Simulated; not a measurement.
**AlInSb2: B on a Sb site**

What does B on a Sb site do to the electrons of AlInSb2? The defect is relaxed in a supercell and its densities are compared with the perfect crystal's.

Computed with an electronic-structure code (DFT PBE, scalar-relativistic, plane waves, PAW, unless a step's input says otherwise).

## 1. The starting structure

It takes space group P-4m2 (No. 115, tetragonal). Conventional cell: a = 4.506 Å, b = 4.506 Å, c = 6.349 Å, α = 90.00°, β = 90.00°, γ = 90.00°. Around Al (site symmetry -4m2) lie 4 Sb at 2.70 Å. Around In (site symmetry -4m2) lie 4 Sb at 2.82 Å. Sb (site symmetry 2mm) has 2 Al at 2.70 Å and 2 In at 2.82 Å as nearest neighbours.

Structure file:

```
CELL_PARAMETERS angstrom
-9.01233 -9.01233 0.00000
9.01233 -9.01233 0.00000
0.00000 9.01233 12.69765
ATOMIC_POSITIONS crystal
Al 0.00000 0.00000 0.00000
Al 0.00000 0.00000 0.50000
Al 0.00000 0.50000 0.50000
Al 0.50000 0.00000 0.00000
Al 0.75000 0.25000 0.50000
Al 0.00000 0.50000 0.00000
Al 0.50000 0.00000 0.50000
Al 0.75000 0.25000 0.00000
Al 0.50000 0.50000 0.50000
Al 0.75000 0.75000 0.00000
Al 0.25000 0.25000 0.50000
Al 0.50000 0.50000 0.00000
Al 0.75000 0.75000 0.50000
Al 0.25000 0.25000 0.00000
Al 0.25000 0.75000 0.00000
Al 0.25000 0.75000 0.50000
In 0.87500 0.12500 0.25000
In 0.87500 0.12500 0.75000
In 0.87500 0.62500 0.75000
In 0.37500 0.12500 0.25000
In 0.62500 0.37500 0.75000
In 0.87500 0.62500 0.25000
In 0.37500 0.12500 0.75000
In 0.62500 0.37500 0.25000
In 0.37500 0.62500 0.75000
In 0.62500 0.87500 0.25000
In 0.12500 0.37500 0.75000
In 0.37500 0.62500 0.25000
In 0.62500 0.87500 0.75000
In 0.12500 0.37500 0.25000
In 0.12500 0.87500 0.25000
In 0.12500 0.87500 0.75000
Sb 0.93334 0.43334 0.61668
Sb 0.68334 0.18334 0.61668
Sb 0.93334 0.43334 0.11668
Sb 0.68334 0.18334 0.11668
Sb 0.93334 0.93334 0.11668
Sb 0.43334 0.43334 0.61668
Sb 0.68334 0.68334 0.11668
Sb 0.93334 0.93334 0.61668
Sb 0.18334 0.18334 0.61668
Sb 0.43334 0.43334 0.11668
Sb 0.68334 0.68334 0.61668
Sb 0.18334 0.18334 0.11668
Sb 0.43334 0.93334 0.11668
Sb 0.18334 0.68334 0.11668
Sb 0.43334 0.93334 0.61668
Sb 0.18334 0.68334 0.61668
Sb 0.81666 0.06666 0.38332
Sb 0.81666 0.06666 0.88332
Sb 0.56666 0.31666 0.38332
Sb 0.81666 0.56666 0.88332
Sb 0.31666 0.06666 0.38332
Sb 0.56666 0.31666 0.88332
Sb 0.81666 0.56666 0.38332
Sb 0.31666 0.06666 0.88332
Sb 0.56666 0.81666 0.88332
Sb 0.06666 0.31666 0.38332
Sb 0.31666 0.56666 0.88332
Sb 0.56666 0.81666 0.38332
Sb 0.06666 0.31666 0.88332
Sb 0.31666 0.56666 0.38332
Sb 0.06666 0.81666 0.88332
Sb 0.06666 0.81666 0.38332
```

The runs take a perfect supercell of 64 atoms; the defect goes to fractional position (0.933, 0.433, 0.617).

## 2. The perfect supercell

input.yaml

```yaml
crystal:
  lattice:
    - [-9.012331, -9.012331, 0.0]
    - [9.012331, -9.012331, 0.0]
    - [0.0, 9.012331, 12.697646]
  atoms:
    - { symbol: Al, position: [0.0, 0.0, 0.0] }
    - { symbol: Al, position: [0.0, 0.0, 0.5] }
    - { symbol: Al, position: [0.0, 0.5, 0.5] }
    - { symbol: Al, position: [0.5, 0.0, 0.0] }
    - { symbol: Al, position: [0.75, 0.25, 0.5] }
    - { symbol: Al, position: [0.0, 0.5, 0.0] }
    - { symbol: Al, position: [0.5, 0.0, 0.5] }
    - { symbol: Al, position: [0.75, 0.25, 0.0] }
    - { symbol: Al, position: [0.5, 0.5, 0.5] }
    - { symbol: Al, position: [0.75, 0.75, 0.0] }
    - { symbol: Al, position: [0.25, 0.25, 0.5] }
    - { symbol: Al, position: [0.5, 0.5, 0.0] }
    - { symbol: Al, position: [0.75, 0.75, 0.5] }
    - { symbol: Al, position: [0.25, 0.25, 0.0] }
    - { symbol: Al, position: [0.25, 0.75, 0.0] }
    - { symbol: Al, position: [0.25, 0.75, 0.5] }
    - { symbol: In, position: [0.875, 0.125, 0.25] }
    - { symbol: In, position: [0.875, 0.125, 0.75] }
    - { symbol: In, position: [0.875, 0.625, 0.75] }
    - { symbol: In, position: [0.375, 0.125, 0.25] }
    - { symbol: In, position: [0.625, 0.375, 0.75] }
    - { symbol: In, position: [0.875, 0.625, 0.25] }
    - { symbol: In, position: [0.375, 0.125, 0.75] }
    - { symbol: In, position: [0.625, 0.375, 0.25] }
    - { symbol: In, position: [0.375, 0.625, 0.75] }
    - { symbol: In, position: [0.625, 0.875, 0.25] }
    - { symbol: In, position: [0.125, 0.375, 0.75] }
    - { symbol: In, position: [0.375, 0.625, 0.25] }
    - { symbol: In, position: [0.625, 0.875, 0.75] }
    - { symbol: In, position: [0.125, 0.375, 0.25] }
    - { symbol: In, position: [0.125, 0.875, 0.25] }
    - { symbol: In, position: [0.125, 0.875, 0.75] }
    - { symbol: Sb, position: [0.933341, 0.433341, 0.616682] }
    - { symbol: Sb, position: [0.683341, 0.183341, 0.616682] }
    - { symbol: Sb, position: [0.933341, 0.433341, 0.116682] }
    - { symbol: Sb, position: [0.683341, 0.183341, 0.116682] }
    - { symbol: Sb, position: [0.933341, 0.933341, 0.116682] }
    - { symbol: Sb, position: [0.433341, 0.433341, 0.616682] }
    - { symbol: Sb, position: [0.683341, 0.683341, 0.116682] }
    - { symbol: Sb, position: [0.933341, 0.933341, 0.616682] }
    - { symbol: Sb, position: [0.183341, 0.183341, 0.616682] }
    - { symbol: Sb, position: [0.433341, 0.433341, 0.116682] }
    - { symbol: Sb, position: [0.683341, 0.683341, 0.616682] }
    - { symbol: Sb, position: [0.183341, 0.183341, 0.116682] }
    - { symbol: Sb, position: [0.433341, 0.933341, 0.116682] }
    - { symbol: Sb, position: [0.183341, 0.683341, 0.116682] }
    - { symbol: Sb, position: [0.433341, 0.933341, 0.616682] }
    - { symbol: Sb, position: [0.183341, 0.683341, 0.616682] }
    - { symbol: Sb, position: [0.816659, 0.066659, 0.383318] }
    - { symbol: Sb, position: [0.816659, 0.066659, 0.883318] }
    - { symbol: Sb, position: [0.566659, 0.316659, 0.383318] }
    - { symbol: Sb, position: [0.816659, 0.566659, 0.883318] }
    - { symbol: Sb, position: [0.316659, 0.066659, 0.383318] }
    - { symbol: Sb, position: [0.566659, 0.316659, 0.883318] }
    - { symbol: Sb, position: [0.816659, 0.566659, 0.383318] }
    - { symbol: Sb, position: [0.316659, 0.066659, 0.883318] }
    - { symbol: Sb, position: [0.566659, 0.816659, 0.883318] }
    - { symbol: Sb, position: [0.066659, 0.316659, 0.383318] }
    - { symbol: Sb, position: [0.316659, 0.566659, 0.883318] }
    - { symbol: Sb, position: [0.566659, 0.816659, 0.383318] }
    - { symbol: Sb, position: [0.066659, 0.316659, 0.883318] }
    - { symbol: Sb, position: [0.316659, 0.566659, 0.383318] }
    - { symbol: Sb, position: [0.066659, 0.816659, 0.883318] }
    - { symbol: Sb, position: [0.066659, 0.816659, 0.383318] }
basis:
  ecutwfc: 420
  fft_grid_basis: typed
kpoints:
  mp_grid: { grid: [1, 1, 1] }
hamiltonian:
  xc: pbe
  pseudopotentials: { kind: paw }
scf:
  occupations: { method: gaussian, width: 0.05 }
output:
  forces: true
  stress: false
  eigenvalues: true
  bader: false
  write_density: true
  volumetric_format: npy
```

The run is started by

```bash
$ dft run input.yaml --threads 8 --pin off --max-ram 16384MiB --backend cpu --events-out ev --progress --plain --runs-dir out
```

Log, cut to the lines that bear on the results:

```text
Warning: RAYON_NUM_THREADS=8 ignored (pool sized by the plan → 8); use --threads N
[...]
Pseudopotentials: kind: paw
Pseudopotential: Al, paw, valence charge 3, recommended cutoff 420 eV (normal), Al.paw
Pseudopotential: In, paw, valence charge 13, recommended cutoff 420 eV (normal), In.paw
Pseudopotential: Sb, paw, valence charge 15, recommended cutoff 420 eV (normal), Sb.paw
Functional definition: PBE
[...]
Crystal: 64 atoms, lattice volume = 2062.659 Å³
Basis set: ecut = 420 eV, 40335 PW (Γ), exchange–correlation on 180×180×216 points (8 copies of the dense FFT grid, shifted against one another)
Bands: 442, of which v1, the nominal top of the filled ones, is band 368 counted from 1 (367 counted from 0)
[...]
SCF iter   8: F=-305674.796917 eV  HF=-305674.796917 eV  |F-HF|=2.70e-8  |Δ(HF+E_count)|=   4.08e-7  Δρ=7.41e-7  dr2=2.01e-8  ethr=1.36e-11  ⟨swp⟩=11.0  Hψ=1848  notcnv=0
[...]
SCF converged after 8 iterations
Free energy (F): -305674.796917 eV
[...]
E sigma→0 (E₀):  -305674.796917 eV
Fermi energy:    6.827723 eV
[...]
--- Forces (eV/Å), atoms counted from 1 ---
  atom   1  Al    -0.00000000    -0.00000000    -0.00000000
  atom   2  Al    -0.00000000     0.00000000     0.00000000
  atom   3  Al     0.00000000    -0.00000000    -0.00000000
  atom   4  Al     0.00000000    -0.00000000    -0.00000000
  atom   5  Al    -0.00000000     0.00000000    -0.00000000
  atom   6  Al    -0.00000000    -0.00000000     0.00000000
  atom   7  Al     0.00000000    -0.00000000    -0.00000000
  atom   8  Al    -0.00000000     0.00000000    -0.00000000
[...]
--- Band table (eV) ---
[...]
```

It took 15 s on 8 threads of Arm Neoverse V1, shared host; peak memory 2.8 GiB.

## 3. Relaxing the defect cell

Atoms within 3.2 Å of the site are nudged at random by about 0.03 Å and given small starting moments, so that symmetry and spin can break.

input.yaml: that of step 2 with these lines changed.

```diff
@@ -8,5 +8,5 @@
     - { symbol: Al, position: [0.0, 0.0, 0.5] }
-    - { symbol: Al, position: [0.0, 0.5, 0.5] }
+    - { symbol: Al, position: [0.0008042898, 0.5005368462, 0.5004728765], spin: 0.5 }
     - { symbol: Al, position: [0.5, 0.0, 0.0] }
-    - { symbol: Al, position: [0.75, 0.25, 0.5] }
+    - { symbol: Al, position: [0.7472891325, 0.2520000232, 0.4989166389], spin: 0.5 }
     - { symbol: Al, position: [0.0, 0.5, 0.0] }
@@ -24,3 +24,3 @@
     - { symbol: In, position: [0.875, 0.125, 0.75] }
-    - { symbol: In, position: [0.875, 0.625, 0.75] }
+    - { symbol: In, position: [0.8777504633, 0.6256458345, 0.7544794028], spin: 0.5 }
     - { symbol: In, position: [0.375, 0.125, 0.25] }
@@ -32,3 +32,3 @@
     - { symbol: In, position: [0.625, 0.875, 0.25] }
-    - { symbol: In, position: [0.125, 0.375, 0.75] }
+    - { symbol: In, position: [0.1289325864, 0.3736940139, 0.7507467442], spin: 0.5 }
     - { symbol: In, position: [0.375, 0.625, 0.25] }
@@ -38,3 +38,3 @@
     - { symbol: In, position: [0.125, 0.875, 0.75] }
-    - { symbol: Sb, position: [0.933341, 0.433341, 0.616682] }
+    - { symbol: B, position: [0.9303459164, 0.4327532669, 0.6152105957], spin: 0.5 }
     - { symbol: Sb, position: [0.683341, 0.183341, 0.616682] }
@@ -70,2 +70,4 @@
     - { symbol: Sb, position: [0.066659, 0.816659, 0.383318] }
+magnetization:
+  spin_polarized: true
 basis:
@@ -83,5 +85,10 @@
   stress: false
-  eigenvalues: true
+  eigenvalues: false
   bader: false
-  write_density: true
+  write_density: false
   volumetric_format: npy
+  populations: true
+relax:
+  adjacent_minimum: "off"
+  max_steps: 30
+  f_tol: 0.05
```

The run is started by

```bash
$ dft run input.yaml --threads 8 --pin off --max-ram 16384MiB --backend cpu --events-out ev --progress --plain --runs-dir out
```

Log:

```text
settings of this run that can trade accuracy for cost: output.eigenvalues: false. Do not mix this run's numbers with those of runs without the same settings; the input reference describes each key
Warning: RAYON_NUM_THREADS=8 ignored (pool sized by the plan → 8); use --threads N
Engine: dft, aarch64-unknown-linux-gnu
[... 3 set-up lines as earlier in the session ...]
Pseudopotential: B, paw, valence charge 3, recommended cutoff 420 eV (normal), B.paw
[... 2 set-up lines as earlier in the session ...]
  parameter kappa = 0.804
  parameter beta = 0.06672455060314922
  exchange = pbe_x(kappa = kappa, mu = beta*pi^2/3)
  correlation = pbe_c(beta = beta)
Crystal: 64 atoms, lattice volume = 2062.659 Å³
Basis set: ecut = 420 eV, 40335 PW (Γ), exchange–correlation on 180×180×216 points (8 copies of the dense FFT grid, shifted against one another)
Bands: 436, of which v1, the nominal top of the filled ones, is band 362 counted from 1 (361 counted from 0)
Symmetry: 1 space group operations
Space group: P1 (ITA 1), of the structure as read, at distance tolerance 1.3e-4 Å
Magnetic group: BNS 1.1 (UNI 1), of the structure as read, at distance tolerance 1.3e-4 Å
k-points: 1
Non-local potential: Al, projectors of the file, l = 0: 2, l = 1: 2, l = 2: 1
Non-local potential: In, projectors of the file, l = 0: 2, l = 1: 2, l = 2: 2, l = 3: 2
Non-local potential: B, projectors of the file, l = 0: 2, l = 1: 2, l = 2: 1
Non-local potential: Sb, projectors of the file, l = 0: 2, l = 1: 2, l = 2: 2, l = 3: 2
PAW form: soft (Blöchl's): semilocal exchange-correlation on the pseudo side does not see the compensation charge
PAW one-centre angular grid: Al, 110 points (default); XC on 64 Gauss nodes
PAW one-centre angular grid: In, 590 points (default); XC on 64 Gauss nodes
PAW one-centre angular grid: B, 110 points (default); XC on 64 Gauss nodes
PAW one-centre angular grid: Sb, 590 points (default); XC on 64 Gauss nodes
Initial density: superposition of atomic densities (chi_scale 0.1, normalization cell)
Starting moments: Σ|m| = 2.5 μB on 5 of 64 sites
Initial wavefunctions: pseudopotential atomic-orbital guess
Functional: x = pbe(κ = 0.804, μ = 0.2195149727645171), c = pbe(β = 0.06672455060314922)
iter 1 solved again at ethr=3.00e-3 eV; its pass at ethr=3.10e-3 eV (dr2=2.17e1 eV) is discarded
SCF iter   1: F=—  HF=-299344.494130 eV  |F-HF|=—  |Δ(HF+E_count)|=         —  Δρ=1.37e-2 (↑1.37e-2 ↓1.34e-2)  dr2=2.16e1  dr2_m=3.09e-1  M=1.111 μB ∫|m|=1.257 μB  β_m=0.30  ethr=3.00e-3  ⟨swp⟩=1.0  Hψ=4640  notcnv=0
preconditioner: auto → Kerker (q_TF=auto, 2.291 Å⁻¹)  [metal: Δε(μ)=0.007 eV  Ē_g=10.887 eV  σ=0.050 eV  W_gap=0.08  n_scr=436 (ndim 8)  ℏωp=16.6 eV  f_vac=0.000  D(μ)=26.55/eV (n_scr^D=122)]
spin=Collinear: Kerker preconditioning applied to the charge; magnetization (m = ρ↑ − ρ↓) channel mixes plain (no charge-response kernel on spin).
SCF iter   2: F=—  HF=-299343.042304 eV  |F-HF|=—  |Δ(HF+E_count)|=    1.45e0  Δρ=1.05e-2 (↑1.05e-2 ↓1.04e-2)  dr2=1.18e1  dr2_m=1.53e-1  M=0.996 μB ∫|m|=1.126 μB  β_m=0.30  ethr=2.98e-3  ⟨swp⟩=2.0  Hψ=1019  notcnv=0
SCF iter   3: F=—  HF=-299341.396695 eV  |F-HF|=—  |Δ(HF+E_count)|=    1.65e0  Δρ=4.27e-3 (↑4.10e-3 ↓4.27e-3)  dr2=1.68e0  dr2_m=7.54e-2  M=1.672 μB ∫|m|=1.720 μB  β_m=0.30  ethr=1.63e-3  ⟨swp⟩=2.0  Hψ=1150  notcnv=0  defer=133
SCF iter   4: F=—  HF=-299341.253493 eV  |F-HF|=—  |Δ(HF+E_count)|=   1.43e-1  Δρ=2.30e-3 (↑2.06e-3 ↓2.30e-3)  dr2=4.50e-1  dr2_m=4.04e-2  M=1.892 μB ∫|m|=1.933 μB  β_m=0.30  ethr=2.32e-4  ⟨swp⟩=2.0  Hψ=946  notcnv=0  defer=134
SCF iter   5: F=—  HF=-299341.316455 eV  |F-HF|=—  |Δ(HF+E_count)|=   6.30e-2  Δρ=1.65e-3 (↑1.65e-3 ↓1.40e-3)  dr2=2.00e-1  dr2_m=2.16e-2  M=1.854 μB ∫|m|=1.898 μB  β_m=0.30  ethr=6.22e-5  ⟨swp⟩=2.0  Hψ=1166  notcnv=0  defer=134
[... 154 lines left out ...]
    - { symbol: Sb, position: [0.17971003292742824, 0.19007022372336246, 0.6198048848434016] }
    - { symbol: Sb, position: [0.43168193969179935, 0.4331455106088453, 0.11468849664807566] }
    - { symbol: Sb, position: [0.6903260969082786, 0.6795427845752852, 0.6199060586935733] }
    - { symbol: Sb, position: [0.18303958864584863, 0.1833273786793225, 0.11632420815640199] }
    - { symbol: Sb, position: [0.4332951543978737, 0.9333145389130811, 0.11648632098759634] }
    - { symbol: Sb, position: [0.18200088855136468, 0.6821111793590986, 0.11388245836850025] }
    - { symbol: Sb, position: [0.433693405639609, 0.9335039198250497, 0.6170803885114023] }
    - { symbol: Sb, position: [0.1726324495149218, 0.6723746468114995, 0.6101556884747102] }
    - { symbol: Sb, position: [0.8190780374178082, 0.07578273434154531, 0.3915076491803906] }
    - { symbol: Sb, position: [0.8187544213879034, 0.06774575571423608, 0.8853545505107001] }
    - { symbol: Sb, position: [0.5762933981553167, 0.3185722780126399, 0.3915298109755466] }
    - { symbol: Sb, position: [0.8206423862222034, 0.5669535544534365, 0.8765563246223608] }
    - { symbol: Sb, position: [0.31805151907281665, 0.06838944357636735, 0.3851586494164298] }
    - { symbol: Sb, position: [0.5673307510550661, 0.3190803286755423, 0.885126603970235] }
    - { symbol: Sb, position: [0.8225014441204501, 0.5646609530696952, 0.39109970060935] }
    - { symbol: Sb, position: [0.3161539434305294, 0.06802449789052956, 0.8852933568281894] }
    - { symbol: Sb, position: [0.5678755675288623, 0.816701399375086, 0.8854709853494196] }
    - { symbol: Sb, position: [0.06519217403080929, 0.32205176418331377, 0.3911584104451378] }
    - { symbol: Sb, position: [0.30583952834074235, 0.5596520960098685, 0.876191198688348] }
    - { symbol: Sb, position: [0.5683606640279348, 0.8179327878825846, 0.3851229839277136] }
    - { symbol: Sb, position: [0.06659987008427837, 0.3205733881093925, 0.8762566435567753] }
    - { symbol: Sb, position: [0.3170925084563846, 0.5668440913445476, 0.3850413086611128] }
    - { symbol: Sb, position: [0.05968479564663837, 0.8061253025821953, 0.876591627911046] }
    - { symbol: Sb, position: [0.06681598481737078, 0.817044344758896, 0.3850507708712271] }
--- Löwdin populations: 64 sites ---
  site symbol       q [e]    m [muB]
     0     Al      2.9475     0.0000
     1     Al      2.9560    -0.0000
     2     Al      2.7315     0.0000
     3     Al      2.9499     0.0000
     4     Al      2.7314     0.0000
     5     Al      2.9585    -0.0000
     6     Al      2.9449    -0.0000
     7     Al      2.9498     0.0000
     8     Al      2.9560    -0.0000
     9     Al      2.9475     0.0000
    10     Al      2.9560    -0.0000
    11     Al      2.9475     0.0000
    12     Al      2.9561    -0.0000
    13     Al      2.9476     0.0000
    14     Al      2.9584    -0.0000
    15     Al      2.9446    -0.0000
    16     In     13.0347     0.0000
    17     In     13.0349    -0.0000
    18     In     12.8251     0.0000
    19     In     13.0231     0.0000
    20     In     13.0349     0.0000
    21     In     13.0232     0.0000
    22     In     13.0253     0.0000
    23     In     13.0349    -0.0000
    24     In     13.0347    -0.0000
    25     In     13.0232     0.0000
    26     In     12.8256     0.0000
    27     In     13.0283    -0.0000
    28     In     13.0250     0.0000
    29     In     13.0233     0.0000
    30     In     13.0280    -0.0000
    31     In     13.0348     0.0000
    32      B      3.9524    -0.0000
    33     Sb     14.9704    -0.0000
    34     Sb     14.9535    -0.0000
    35     Sb     14.9582     0.0000
    36     Sb     14.9524    -0.0000
    37     Sb     14.9572     0.0000
    38     Sb     14.9515    -0.0000
    39     Sb     14.9572     0.0000
    40     Sb     14.9706     0.0000
    41     Sb     14.9523    -0.0000
    42     Sb     14.9703     0.0000
    43     Sb     14.9515    -0.0000
    44     Sb     14.9534    -0.0000
    45     Sb     14.9528     0.0000
    46     Sb     14.9566    -0.0000
    47     Sb     14.9697    -0.0000
    48     Sb     14.9579    -0.0000
    49     Sb     14.9544    -0.0000
    50     Sb     14.9578    -0.0000
    51     Sb     14.9733    -0.0000
    52     Sb     14.9514    -0.0000
    53     Sb     14.9545    -0.0000
    54     Sb     14.9584    -0.0000
    55     Sb     14.9544    -0.0000
    56     Sb     14.9544    -0.0000
    57     Sb     14.9583    -0.0000
    58     Sb     14.9732     0.0000
    59     Sb     14.9516    -0.0000
    60     Sb     14.9733     0.0000
    61     Sb     14.9516    -0.0000
    62     Sb     14.9733    -0.0000
    63     Sb     14.9513    -0.0000
  spilling = 0.002042 (of n_electrons = 724.000000)
settings of this run that can trade accuracy for cost: output.eigenvalues: false. Do not mix this run's numbers with those of runs without the same settings; the input reference describes each key
```

Wall time 3 min (8 threads of Arm Neoverse V1, shared host); peak memory 4.8 GiB.

| step | energy from step 1 (eV) | largest force component (eV/Å) |
| --- | --- | --- |
| 1 | 0.000 | 1.540 |
| 2 | -1.159 | 1.474 |
| 3 | -2.085 | 0.840 |
| 4 | -2.665 | 0.370 |
| 5 | -2.744 | 0.605 |
| 6 | -2.793 | 0.114 |
| 7 | -2.804 | 0.042 |

(Continued in part 2 of 3.)
